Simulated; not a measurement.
# BrFH2OSn: a short trajectory

What does BrFH2OSn do in its first 20 fs with a Langevin thermostat, with the temperature set to 700 K?

Computed with an electronic-structure code, Gaussian basis. Level: r2SCAN/def2-SVP with D4 dispersion.

### Step 1. Structure used throughout

The structure was relaxed beforehand with PBE0-D4 in a triple-zeta def2 set. Sn takes the def2 core potential; no spin-orbit term is included.

SMILES `[OH][SnH]([F])[Br]`, 6 atoms, charge 0, spin multiplicity 1.

Atoms are counted from 1 here; the program's logs count them from 0.

Bond lengths: O1–Sn2 1.936 Å, O1–H5 0.961 Å, Sn2–F3 1.910 Å, Sn2–Br4 2.451 Å, Sn2–H6 1.687 Å. Angles: Sn2–O1–H5 113.8°, O1–Sn2–F3 106.3°, O1–Sn2–Br4 109.9°, O1–Sn2–H6 110.6°, F3–Sn2–Br4 104.4°, F3–Sn2–H6 109.7°, Br4–Sn2–H6 115.4°.

### Step 2. Dynamics

The input, in.yaml:

```yaml
crystal:
  periodic: [false, false, false]
  atoms:
    - {symbol: O, position_ang: [-0.582439, 0.137465, -1.462666]}
    - {symbol: Sn, position_ang: [0.004250, -0.352400, 0.315576]}
    - {symbol: F, position_ang: [1.900089, -0.557440, 0.215583]}
    - {symbol: Br, position_ang: [-0.327107, 1.527695, 1.852606]}
    - {symbol: H, position_ang: [-0.252457, 0.990250, -1.759074]}
    - {symbol: H, position_ang: [-0.700136, -1.809569, 0.791877]}
basis:
  gaussian: {orbitals: def2-SVP}
magnetization: {spin_polarized: true, initial_magnetization: 0}
hamiltonian: {xc: {name: r2SCAN}, dispersion: d4}
md: {timestep: 1 fs, n_steps: 20, ensemble: nvt_langevin, temperature: 700, initial_velocities: maxwell_boltzmann, friction: 0.01, seed: 856}
```

Run with:

```
$ dft run in.yaml --threads 4 --pin off --events-out ev --progress --plain --max-ram 10444MiB
```

Log (excerpt; [...] marks lines left out):

```text
Functional definition: r2SCAN
  name "r2SCAN"
  cite "Furness, Kaplan, Ning, Perdew & Sun, J. Phys. Chem. Lett. 11, 8208 (2020) doi:10.1021/acs.jpclett.0c02405"
  cite "Furness, Kaplan, Ning, Perdew & Sun, J. Phys. Chem. Lett. 11, 9248 (2020) doi:10.1021/acs.jpclett.0c03077"
  parent r2scan
[...]
1043 factors; their error is unknown
[...]
mean field -80663.80386532 eV, -2964.3401161606 hartree, gradient 2.5e-5 eV, S^2 0.000000; 0 other end points of the search recorded, 0 dependent functions left out
[...]
reference -80663.80387806 eV, -2964.3401166288 hartree; 38, 38 occupied and 58, 58 virtual orbitals, 1043 factors
md step     0: t =     0.00 fs  T =   583.3 K  F+E_penalty+E_count = -80663.83452211 eV  E_kin = 0.452410 eV  (30 SCF iters)
[...]
md step     5: t =     5.00 fs  T =   673.7 K  F+E_penalty+E_count = -80663.80903114 eV  E_kin = 0.522492 eV  (30 SCF iters, 3 dispersion substeps)
[...]
md step    10: t =    10.00 fs  T =   608.0 K  F+E_penalty+E_count = -80663.67981758 eV  E_kin = 0.471527 eV  (30 SCF iters, 3 dispersion substeps)
[...]
md step    15: t =    15.00 fs  T =   502.8 K  F+E_penalty+E_count = -80663.48897891 eV  E_kin = 0.389916 eV  (30 SCF iters, 3 dispersion substeps)
[...]
md step    19: t =    19.00 fs  T =   455.7 K  F+E_penalty+E_count = -80663.42492503 eV  E_kin = 0.353417 eV  (31 SCF iters, 3 dispersion substeps)
[...]
md step    20: t =    20.00 fs  T =   428.4 K  F+E_penalty+E_count = -80663.41001276 eV  E_kin = 0.332269 eV  (32 SCF iters, 3 dispersion substeps)
Total energy: -80663.41002513 eV, -2964.3256428005 hartree
Atom 0 at    -0.727499     0.136613    -1.496149 Å, force     1.306945    -0.289609     0.569321 eV/Å
Atom 1 at     0.003203    -0.331436     0.336609 Å, force     0.786433    -0.760445    -0.529951 eV/Å
Atom 2 at     2.036054    -0.735616     0.314161 Å, force    -2.455934     0.376296    -0.127615 eV/Å
Atom 3 at    -0.314074     1.544336     1.866958 Å, force     0.143665     0.541907     0.267639 eV/Å
Atom 4 at     0.052009     0.234847    -2.083720 Å, force    -0.500247     0.090217     0.076894 eV/Å
Atom 5 at    -1.158362    -1.485426     0.963293 Å, force     0.719137     0.041634    -0.256289 eV/Å
Dipole moment:    -0.140161    -0.221812    -0.143341 e Å
```

Wall time 33 s (4 threads of INTEL XEON PLATINUM 8581C at 2.10GHz, shared host).

### Step 3. The trajectory

Step by step, with energies from the first frame:

```csv
time (fs),T (K),potential (meV),Sn2–F3 (Å)
0.0,583,0.0,1.910
1.0,633,-7.6,1.918
2.0,640,-12.4,1.928
3.0,652,-10.4,1.938
4.0,678,4.3,1.950
5.0,674,25.5,1.961
6.0,647,45.4,1.972
7.0,691,71.1,1.983
8.0,626,100.2,1.995
9.0,593,127.4,2.005
10.0,608,154.7,2.014
11.0,560,186.0,2.022
12.0,514,222.0,2.030
13.0,516,264.0,2.038
14.0,537,309.7,2.047
15.0,503,345.5,2.053
16.0,565,365.1,2.059
17.0,513,377.6,2.064
18.0,530,391.6,2.068
19.0,456,409.6,2.071
20.0,428,424.5,2.073
```

Positions (Å) and forces (eV/Å) at 20.0 fs:

```xyz
6

O    -0.727    0.137   -1.496    1.307   -0.290    0.569
Sn    0.003   -0.331    0.337    0.786   -0.760   -0.530
F     2.036   -0.736    0.314   -2.456    0.376   -0.128
Br   -0.314    1.544    1.867    0.144    0.542    0.268
H     0.052    0.235   -2.084   -0.500    0.090    0.077
H    -1.158   -1.485    0.963    0.719    0.042   -0.256
```

### Step 4. Outcome

| quantity | value |
| --- | --- |
| length | 20 steps of 1.0 fs |
| temperature, first and last frame | 583, 428 K |
| temperature, second half | mean 521 K, from 428 to 608 K |
| swing of the potential | 437 meV |
| range of Sn2–F3 | 1.910 to 2.073 Å |

In words: The temperature starts at 583 K and ranges from 428 to 691 K; in so small a system it swings widely. The first value differs from the one set because the log counts other degrees of freedom than the draw of velocities did. Sn2–F3 swings most, by 0.16 Å; no bond breaks. A run of 20 fs gives no averages.

Hardware: 4 threads of Intel Xeon Platinum 8581C. The machine was shared, and the program was a development build.
